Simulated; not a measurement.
# GdCuPb (P6_3/mmc): the equilibrium volume

At what volume is GdCuPb (P6_3/mmc) free of pressure?

Method: DFT PBEsol, scalar-relativistic, plane waves, PAW.

2 further runs of the same task are left out: 2 that didn't finish. Runs told in other sessions of the task aren't counted.

## (1) The structure to begin with

Symmetry: P6_3/mmc, No. 194, hexagonal system. The conventional cell has a = 4.598 Å, b = 4.598 Å, c = 7.619 Å, α = 90.00°, β = 90.00°, γ = 120.00°. Cu (site symmetry -6m2) has 3 Pb at 2.65 Å and 6 Gd at 3.27 Å in its first shell of neighbours. Around Gd (site symmetry -3m) lie 6 Cu at 3.27 Å and 6 Pb at 3.27 Å. Pb (site symmetry -6m2) has 3 Cu at 2.65 Å and 6 Gd at 3.27 Å in its first shell of neighbours.

Coordinates:

```cif
data_structure
_symmetry_space_group_name_H-M 'P6_3/mmc'
_symmetry_Int_Tables_number 194
_cell_length_a 4.5983
_cell_length_b 4.5983
_cell_length_c 7.6194
_cell_angle_alpha 90.000
_cell_angle_beta 90.000
_cell_angle_gamma 120.000
_cell_volume 139.53
loop_
_atom_site_label
_atom_site_type_symbol
_atom_site_symmetry_multiplicity
_atom_site_Wyckoff_symbol
_atom_site_fract_x
_atom_site_fract_y
_atom_site_fract_z
_atom_site_occupancy
Cu1 Cu 2 c 0.33333 0.66667 0.25000 1
Gd1 Gd 2 a 0.00000 0.00000 0.50000 1
Pb1 Pb 2 d 0.33333 0.66667 0.75000 1
```

The moments start at Gd 7.00 μB.

## (2) The first run (PBEsol, 6×6×4 mesh)

input.yaml

```yaml
crystal:
  lattice:
    - [4.59834682, 0.0, 0.0]
    - [-2.29917341, 3.98228516, 0.0]
    - [0.0, 0.0, 7.61940763]
  atoms:
    - { symbol: Cu, position: [0.3333333333, 0.6666666667, 0.25] }
    - { symbol: Cu, position: [0.6666666667, 0.3333333333, 0.75] }
    - { symbol: Gd, position: [0.0, 0.0, 0.5], spin: 7.0 }
    - { symbol: Gd, position: [0.0, 0.0, 0.0], spin: 7.0 }
    - { symbol: Pb, position: [0.3333333333, 0.6666666667, 0.75] }
    - { symbol: Pb, position: [0.6666666667, 0.3333333333, 0.25] }
basis:
  ecutwfc: 420
kpoints:
  mp_grid: { grid: [6, 6, 4] }
hamiltonian:
  xc: pbesol
scf:
  occupations: { method: gaussian, width: 0.1 }
  lower_state_search: "off"
output:
  forces: true
  stress: true
  eigenvalues: true
  populations: true
  hubbard: { sites: [{ species: Gd, l: f }] }
magnetization:
  spin_polarized: true
```

On the command line:

```console
$ dft run input.yaml --threads 8 --pin off --max-ram 14336MiB --backend cpu --events-out ev --progress --plain --runs-dir out
```

Output:

```text
Warning: RAYON_NUM_THREADS=8 ignored (pool sized by the plan → 8); use --threads N
Gd: projections on atomic orbitals take those of the free atom [Kr 4d10] 4f7 5s2 5p6 5d1 6s2, of charge +0.00 (hamiltonian.pseudopotentials.projection_atoms); the dataset's partial waves leave at most 2.5e-4 of an orbital's norm unspanned inside its sphere
Engine: dft, aarch64-unknown-linux-gnu
Pseudopotentials: kind: paw
Pseudopotential: Cu, paw, valence charge 19, recommended cutoff 420 eV (normal), Cu.paw
Pseudopotential: Gd, paw, valence charge 18, recommended cutoff 420 eV (normal), Gd.paw
Pseudopotential: Pb, paw, valence charge 14, recommended cutoff 420 eV (normal), Pb.paw
Functional definition: PBEsol
  exchange = pbesol_x
  correlation = pbesol_c
Crystal: 6 atoms, lattice volume = 139.526 Å³
Basis set: ecut = 420 eV, 2743 PW (Γ), exchange–correlation on 64×64×108 points (8 copies of the dense FFT grid, shifted against one another)
Bands: 70, of which v1, the nominal top of the filled ones, is band 51 counted from 1 (50 counted from 0)
Symmetry: 24 space group operations
Space group: P63/mmc (ITA 194), of the structure as read, at distance tolerance 5.2e-5 Å
Magnetic group: BNS 194.263 (UNI 1493), of the structure as read, at distance tolerance 5.2e-5 Å
k-points: 21 of 144
Non-local potential: Cu, projectors of the file, l = 0: 3, l = 1: 2, l = 2: 3, l = 3: 1
Non-local potential: Gd, projectors of the file, l = 0: 3, l = 1: 2, l = 2: 2, l = 3: 3
Non-local potential: Pb, projectors of the file, l = 0: 2, l = 1: 2, l = 2: 2, l = 3: 2
PAW form: soft (Blöchl's): semilocal exchange-correlation on the pseudo side does not see the compensation charge
PAW frozen core: Cu, regenerated for the run's functional, and the local potential with it (the file was generated under x = pbe(κ = 0.804, μ = 0.2195149727645171), c = pbe(β = 0.06672455060314922))
PAW frozen core: Gd, regenerated for the run's functional, and the local potential with it (the file was generated under x = pbe(κ = 0.804, μ = 0.2195149727645171), c = pbe(β = 0.06672455060314922))
PAW frozen core: Pb, regenerated for the run's functional, and the local potential with it (the file was generated under x = pbe(κ = 0.804, μ = 0.2195149727645171), c = pbe(β = 0.06672455060314922))
PAW one-centre angular grid: Cu, 590 points (default); XC on 64 Gauss nodes
PAW one-centre angular grid: Gd, 590 points (default); XC on 64 Gauss nodes
PAW one-centre angular grid: Pb, 590 points (default); XC on 64 Gauss nodes
Initial density: superposition of atomic densities (chi_scale 0.1, normalization cell, long waves kept (reshape's long-wave potential 0.00 eV rms))
Starting moments: Σ|m| = 14 μB on 2 of 6 sites
Initial wavefunctions: pseudopotential atomic-orbital guess
Functional: x = pbesol(κ = 0.804, μ = 0.12345679012345678), c = pbesol(β = 0.046)
SCF iter   1: F=—  HF=-55184.809303 eV  |F-HF|=—  |Δ(HF+E_count)|=         —  Δρ=7.24e-1 (↑4.72e-1 ↓7.24e-1)  dr2=2.02e3  dr2_m=5.13e1  M=2.748 μB ∫|m|=2.851 μB  β_m=0.02  ethr=3.10e-3  ⟨swp⟩=6.1  Hψ=10917  notcnv=0
Mixer restart at iter 1: flushing history
preconditioner: auto → Kerker (q_TF=auto, 2.589 Å⁻¹)  [metal: Δε(μ)=0.005 eV  Ē_g=10.982 eV  σ=0.100 eV  W_gap=0.03  n_scr=36 (ndim 8)  ℏωp=28.5 eV  f_vac=0.000  D(μ)=13.40/eV (n_scr^D=148)]
spin=Collinear: Kerker preconditioning applied to the charge; magnetization (m = ρ↑ − ρ↓) channel mixes plain (no charge-response kernel on spin).
SCF iter   2: F=—  HF=-55146.689838 eV  |F-HF|=—  |Δ(HF+E_count)|=    3.81e1  Δρ=2.11e-1 (↑2.11e-1 ↓1.67e-1)  dr2=2.04e2  dr2_m=6.54e0  M=9.714 μB ∫|m|=9.953 μB  β_m=0.07  ethr=3.10e-3  ⟨swp⟩=3.1  Hψ=5850  notcnv=0  defer=367
Mixer restart at iter 2: flushing history
SCF iter   3: F=—  HF=-55144.347858 eV  |F-HF|=—  |Δ(HF+E_count)|=    2.34e0  Δρ=2.09e-1 (↑1.46e-1 ↓2.09e-1)  dr2=7.61e0  dr2_m=3.94e1  M=15.307 μB ∫|m|=15.450 μB  β_m=0.19  ethr=3.10e-3  ⟨swp⟩=3.1  Hψ=5729  notcnv=0  defer=310
Mixer restart at iter 3: flushing history
SCF iter   4: F=—  HF=-55143.082814 eV  |F-HF|=—  |Δ(HF+E_count)|=    1.27e0  Δρ=1.70e-1 (↑1.20e-1 ↓1.70e-1)  dr2=6.21e0  dr2_m=2.62e1  M=15.065 μB ∫|m|=15.213 μB  β_m=0.34  ethr=3.10e-3  ⟨swp⟩=2.6  Hψ=4596  notcnv=0  defer=293
Mixer restart at iter 4: flushing history
SCF iter   5: F=—  HF=-55141.224404 eV  |F-HF|=—  |Δ(HF+E_count)|=    1.86e0  Δρ=9.97e-2 (↑8.13e-2 ↓9.97e-2)  dr2=5.03e0  dr2_m=9.85e0  M=14.442 μB ∫|m|=14.556 μB  β_m=1.00  ethr=3.10e-3  ⟨swp⟩=2.2  Hψ=5251  notcnv=0  defer=304
SCF iter   6: F=—  HF=-55138.495198 eV  |F-HF|=—  |Δ(HF+E_count)|=    2.73e0  Δρ=1.94e-2 (↑1.62e-2 ↓1.94e-2)  dr2=3.81e0  dr2_m=1.16e-2  M=13.976 μB ∫|m|=14.039 μB  β_m=0.30  ethr=3.10e-3  ⟨swp⟩=2.1  Hψ=5319  notcnv=0  defer=309
Mixer restart at iter 6: flushing history
spin-set hold released at iteration 6 (site moments contracting): the magnetisation degrees of freedom join the quasi-Newton model from the next iteration; the mixer history was flushed
SCF iter   7: F=—  HF=-55142.127570 eV  |F-HF|=—  |Δ(HF+E_count)|=    3.63e0  Δρ=3.68e-2 (↑1.12e-2 ↓3.68e-2)  dr2=1.72e0  dr2_m=4.30e-1  M=14.376 μB ∫|m|=14.587 μB  β_m=0.65  ethr=3.10e-3  ⟨swp⟩=2.1  Hψ=3933  notcnv=0  defer=295
SCF iter   8: F=—  HF=-55146.482326 eV  |F-HF|=—  |Δ(HF+E_count)|=    4.35e0  Δρ=1.33e-1 (↑3.08e-2 ↓1.33e-1)  dr2=3.41e1  dr2_m=4.71e0  M=11.609 μB ∫|m|=11.632 μB  β_m=0.38  ethr=1.69e-3  ⟨swp⟩=3.8  Hψ=7036  notcnv=0  defer=309  recentre
SCF iter   9: F=—  HF=-55145.573274 eV  |F-HF|=—  |Δ(HF+E_count)|=   9.09e-1  Δρ=3.01e-2 (↑9.05e-3 ↓3.01e-2)  dr2=1.25e0  dr2_m=2.67e-1  M=14.301 μB ∫|m|=14.530 μB  β_m=0.55  ethr=1.69e-3  ⟨swp⟩=3.6  Hψ=6295  notcnv=0  defer=264
SCF iter  10: F=—  HF=-55145.886858 eV  |F-HF|=—  |Δ(HF+E_count)|=   3.14e-1  Δρ=2.16e-2 (↑3.31e-3 ↓2.16e-2)  dr2=7.84e-1  dr2_m=1.22e-1  M=14.287 μB ∫|m|=14.504 μB  β_m=0.46  ethr=1.23e-3  ⟨swp⟩=2.1  Hψ=4547  notcnv=0  defer=270
SCF iter  11: F=—  HF=-55145.793205 eV  |F-HF|=—  |Δ(HF+E_count)|=   9.37e-2  Δρ=1.82e-2 (↑5.24e-3 ↓1.82e-2)  dr2=6.23e-1  dr2_m=9.29e-2  M=14.282 μB ∫|m|=14.490 μB  β_m=0.45  ethr=7.68e-4  ⟨swp⟩=2.1  Hψ=3807  notcnv=0  defer=290
SCF iter  12: F=—  HF=-55145.719932 eV  |F-HF|=—  |Δ(HF+E_count)|=   7.33e-2  Δρ=1.31e-2 (↑1.94e-3 ↓1.31e-2)  dr2=2.85e-1  dr2_m=5.38e-2  M=14.281 μB ∫|m|=14.480 μB  β_m=0.36  ethr=6.11e-4  ⟨swp⟩=1.6  Hψ=3464  notcnv=0  defer=290
SCF iter  13: F=—  HF=-55145.664419 eV  |F-HF|=—  |Δ(HF+E_count)|=   5.55e-2  Δρ=5.17e-3 (↑9.12e-4 ↓5.17e-3)  dr2=4.19e-2  dr2_m=1.07e-2  M=14.273 μB ∫|m|=14.447 μB  β_m=0.47  ethr=2.79e-4  ⟨swp⟩=2.1  Hψ=3576  notcnv=0  defer=298
SCF iter  14: F=—  HF=-55145.664986 eV  |F-HF|=—  |Δ(HF+E_count)|=   5.68e-4  Δρ=6.03e-3 (↑9.53e-4 ↓6.03e-3)  dr2=5.85e-2  dr2_m=9.94e-3  M=14.245 μB ∫|m|=14.377 μB  β_m=0.56  ethr=4.11e-5  ⟨swp⟩=2.0  Hψ=5197  notcnv=0  defer=298
SCF iter  15: F=—  HF=-55145.657623 eV  |F-HF|=—  |Δ(HF+E_count)|=   7.36e-3  Δρ=1.21e-3 (↑2.67e-4 ↓1.21e-3)  dr2=2.46e-3  dr2_m=3.28e-4  M=14.266 μB ∫|m|=14.418 μB  β_m=0.74  ethr=4.11e-5  ⟨swp⟩=2.0  Hψ=3394  notcnv=0  defer=295
SCF iter  16: F=—  HF=-55145.657356 eV  |F-HF|=—  |Δ(HF+E_count)|=   2.66e-4  Δρ=4.08e-4 (↑1.33e-4 ↓4.08e-4)  dr2=2.58e-4  dr2_m=3.68e-5  M=14.269 μB ∫|m|=14.426 μB  β_m=0.87  ethr=2.42e-6  ⟨swp⟩=1.6  Hψ=3052  notcnv=0  defer=295
SCF iter  17: F=—  HF=-55145.657337 eV  |F-HF|=—  |Δ(HF+E_count)|=   1.99e-5  Δρ=1.46e-4 (↑2.39e-5 ↓1.46e-4)  dr2=2.71e-5  dr2_m=7.06e-6  M=14.271 μB ∫|m|=14.429 μB  β_m=0.87  ethr=2.53e-7  ⟨swp⟩=1.7  Hψ=3124  notcnv=0  defer=295
SCF iter  18: F=—  HF=-55145.657343 eV  |F-HF|=—  |Δ(HF+E_count)|=   6.42e-6  Δρ=4.86e-5 (↑2.22e-5 ↓4.86e-5)  dr2=6.04e-6  dr2_m=3.34e-7  M=14.271 μB ∫|m|=14.430 μB  β_m=0.74  ethr=2.66e-8  ⟨swp⟩=2.5  Hψ=4525  notcnv=0  defer=295
SCF iter  19: F=—  HF=-55145.657342 eV  |F-HF|=—  |Δ(HF+E_count)|=   1.04e-6  Δρ=1.77e-5 (↑1.77e-5 ↓1.71e-5)  dr2=1.21e-6  dr2_m=3.16e-8  M=14.271 μB ∫|m|=14.430 μB  β_m=0.69  ethr=5.93e-9  ⟨swp⟩=1.9  Hψ=3094  notcnv=0  defer=295
SCF iter  20: F=—  HF=-55145.657342 eV  |F-HF|=—  |Δ(HF+E_count)|=   6.19e-8  Δρ=2.19e-5 (↑7.25e-6 ↓2.19e-5)  dr2=7.38e-7  dr2_m=1.64e-7  M=14.271 μB ∫|m|=14.430 μB  β_m=0.64  ethr=1.19e-9  ⟨swp⟩=2.0  Hψ=4514  notcnv=0  defer=295
SCF iter  21: F=-55145.657342 eV  HF=-55145.657342 eV  |F-HF|=1.09e-8  |Δ(HF+E_count)|=   1.59e-7  Δρ=2.58e-6 (↑1.15e-6 ↓2.58e-6)  dr2=1.74e-8  dr2_m=2.37e-9  M=14.271 μB ∫|m|=14.430 μB  ethr=9.80e-11  ⟨swp⟩=11.3  Hψ=14910  notcnv=0
SCF 1 converged in 21 iterations: F = -55145.657342 eV  dr2 = 1.74e-8
SCF converged after 21 iterations
Magnetization: 14.2710 μB (58.1355 up, 43.8645 down)
Absolute magnetization: 14.4347 μB (∫|ρ↑−ρ↓|, with the PAW one-centre terms)
Spin contamination: 0.0516 ħ² per cell (⟨S²⟩ above its minimum at these occupations)
Per-site moments (μB) at R_I (Å): [(0.012902090356899758, 1.095128419210566), (0.012902090356900256, 1.095128419210566), (7.011474466949995, 1.3478544193558442), (7.0114744669499975, 1.3478544193558442), (-0.014419446513617798, 1.095128419210566), (-0.014419446513617543, 1.095128419210566)]
Free energy (F): -55145.657342 eV
Harris-Foulkes:  -55145.657342 eV  (|F-HF|=1.09e-8)
Internal energy: -55145.650503 eV  (E = F + TS)
E sigma→0 (E₀):  -55145.653922 eV
Entropy (-TS):   -0.006838 eV (-1.140 meV/atom)
Fermi energy:    13.224083 eV
--- Per-component energies (eV) ---
  E_band       = -877.481568
  E_kinetic    = 1990.017771
  E_local      = -16060.073188  (includes V_loc(G=0)·N_el)
  E_nonlocal   = 2082.256649
  E_hartree    = 6960.369585
  E_xc         = -1075.388968
  E_vxc        = -996.764421  (∫ρ·V_xc dr)
  E_paw        = -36476.983760  (= ΣΔE_a)
  E_vpaw       = -1813.652477  (= ΣTr[D̂ρ^β])
  E_aug_tail   = 0.000612  (compensation charges beyond the density's cutoff)
  E_ewald      = -12567.708183
  E_core_change = 1.858979  (= ΣΔE_core)
  E_smearing   = -0.006838  (= −TS)
  E_closure    = -0.000000  (closes the sum)
  Σ components = -55145.657342   (vs F -55145.657342, Δ=0.00e0)
--- Forces (eV/Å), atoms counted from 1 ---
  atom   1  Cu     0.00000000    -0.00000000     0.00000000
  atom   2  Cu    -0.00000000     0.00000000     0.00000000
  atom   3  Gd    -0.00000000     0.00000000    -0.00000000
  atom   4  Gd    -0.00000000     0.00000000     0.00000000
  atom   5  Pb    -0.00000000    -0.00000000     0.00000000
  atom   6  Pb     0.00000000     0.00000000     0.00000000
  max |Σ_I F_I| component: 1.85e-17 eV/Å
--- Stress (GPa, compression-positive) ---
       -2.602681       0.000000       0.000000
        0.000000      -2.602681       0.000000
        0.000000       0.000000      -3.060951
  P = ⅓ Tr σ = -2.7554 GPa (-27.554 kbar)
--- Band table (eV; the first three rows and the last of 42) ---
  k-point 0 ↑: bands = ["-99.0318", "-99.0318", "-56.6033", "-56.6033", "-56.6032", "-56.6032", "-56.4804", "-56.4804", "-31.9566", "-31.9459", "-9.5639", "-9.3729", "-9.3729", "-9.3464", "-9.3464", "-9.3070", "-3.1777", "-3.1777", "-3.1526", "-3.1526", "-3.1291", "-3.1291", "-3.1146", "-3.1044", "-3.0867", "-3.0867", "3.1594", "4.4366", "8.5716", "8.5716", "8.5791", "8.6130", "8.6130", "8.6173", "8.6228", "8.6369", "8.6388", "8.6388", "8.6437", "8.6450", "8.6479", "8.6479", "9.1369", "9.6454", "9.6454", "10.0028", "10.0028", "10.3267", "10.3267", "10.3378", "10.5631", "10.5631", "10.7546", "12.3201", "12.3201", "13.1025", "14.0191", "14.0191", "14.4018", "14.9453", "14.9520", "14.9520", "15.0444", "15.0444", "15.0456", "16.2190", "16.2190", "17.8046", "17.8046", "17.8162"]
  k-point 1 ↑: bands = ["-99.0318", "-99.0318", "-56.6032", "-56.6032", "-56.6032", "-56.6032", "-56.4804", "-56.4804", "-31.9551", "-31.9475", "-9.5273", "-9.3690", "-9.3690", "-9.3503", "-9.3503", "-9.3458", "-3.1742", "-3.1742", "-3.1568", "-3.1568", "-3.1224", "-3.1224", "-3.1129", "-3.1057", "-3.0927", "-3.0927", "3.3089", "4.1944", "8.5795", "8.5795", "8.5816", "8.6105", "8.6119", "8.6149", "8.6175", "8.6175", "8.6276", "8.6276", "8.6408", "8.6408", "8.6439", "8.6448", "9.5219", "9.7041", "9.7041", "9.9557", "9.9557", "10.2849", "10.3531", "10.3531", "10.5161", "10.5161", "10.9347", "12.5150", "12.5150", "12.9356", "13.8322", "13.8965", "13.8965", "14.1983", "14.1983", "14.4318", "15.5378", "15.5378", "15.9892", "16.3339", "16.3339", "16.7699", "17.8668", "18.6948"]
  k-point 2 ↑: bands = ["-99.0318", "-99.0318", "-56.6032", "-56.6032", "-56.6032", "-56.6032", "-56.4804", "-56.4804", "-31.9513", "-31.9513", "-9.4376", "-9.4376", "-9.3597", "-9.3597", "-9.3597", "-9.3597", "-3.1657", "-3.1657", "-3.1657", "-3.1657", "-3.1092", "-3.1092", "-3.1074", "-3.1074", "-3.1074", "-3.1074", "3.7092", "3.7092", "8.5931", "8.5931", "8.6013", "8.6013", "8.6013", "8.6013", "8.6073", "8.6073", "8.6285", "8.6285", "8.6285", "8.6285", "8.6444", "8.6444", "9.8357", "9.8357", "9.8357", "9.8357", "10.0620", "10.0620", "10.4249", "10.4249", "10.4249", "10.4249", "11.7125", "11.7125", "13.0572", "13.0572", "13.0572", "13.0572", "14.2283", "14.2283", "14.7280", "14.7280", "14.7280", "14.7280", "15.9051", "15.9051", "17.7052", "17.7052", "17.7052", "17.7052"]
  k-point 20 ↓: bands = ["-99.0035", "-99.0035", "-56.5772", "-56.5772", "-56.5771", "-56.5771", "-56.4514", "-56.4514", "-28.8850", "-28.8850", "-7.1825", "-7.1825", "-7.1707", "-7.1707", "-7.1615", "-7.1615", "-3.1708", "-3.1708", "-3.1584", "-3.1584", "-3.1062", "-3.1062", "-3.1020", "-3.1020", "-3.0868", "-3.0868", "4.7437", "4.7437", "9.0576", "9.0576", "10.1719", "10.1719", "10.2578", "10.2578", "10.4196", "10.4196", "10.5303", "10.5303", "10.6013", "10.6013", "10.8636", "10.8636", "12.9818", "12.9818", "13.6026", "13.6026", "13.7160", "13.7160", "13.7281", "13.7281", "13.7378", "13.7378", "13.7654", "13.7654", "13.7907", "13.7907", "13.8732", "13.8732", "14.2932", "14.2932", "16.1606", "16.1606", "17.4233", "17.4233", "17.5896", "17.5896", "18.0781", "18.0781", "19.1742", "19.1742"]
--- Löwdin populations: 6 sites ---
  site symbol       q [e]    m [muB]
     0     Cu     18.4295     0.0051
     1     Cu     18.4295     0.0051
     2     Gd     17.7154     7.1781
     3     Gd     17.7154     7.1781
     4     Pb     14.6841    -0.0499
     5     Pb     14.6841    -0.0499
  spilling = 0.003353 (of n_electrons = 102.000000)
--- Occupation matrices: 2 shells (Löwdin-built; ε = 2.00e-2, provisional) ---
  Gd2 f_4F: site group D3d (-3m)
  Gd2 f_4F up     Tr n = 6.9961  λ = 0.999 0.999 0.999 1.000 1.000 1.000 1.000  [7× z3 0.14 Eu(0.57)]
  Gd2 f_4F dn     Tr n = 0.1551  λ = 0.007 0.010 0.016 0.016 0.035 0.035 0.035  [7× z3 0.14 Eu(0.57)]
  Gd3 f_4F: site group D3d (-3m)
  Gd3 f_4F up     Tr n = 6.9961  λ = 0.999 0.999 0.999 1.000 1.000 1.000 1.000  [7× z3 0.14 Eu(0.57)]
  Gd3 f_4F dn     Tr n = 0.1551  λ = 0.007 0.010 0.016 0.016 0.035 0.035 0.035  [7× z3 0.14 Eu(0.57)]
  Tr n, λ and their labels are of the run-group-symmetrised matrices; stabiliser: 24 of 48 elements of G0×{1,Θ} (closed), max defect 2.7e-15 at τ = 4.2e-3
```

It took 9.4 s on 8 threads of Arm Neoverse V1, shared host; peak memory 0.94 GiB.

In short: volume 23.254 Å³/atom, pressure -2.76 GPa, a metal on this mesh, spin moments in the atoms' spheres Gd 7.01 μB.

(Continued in part 2 of 2.)
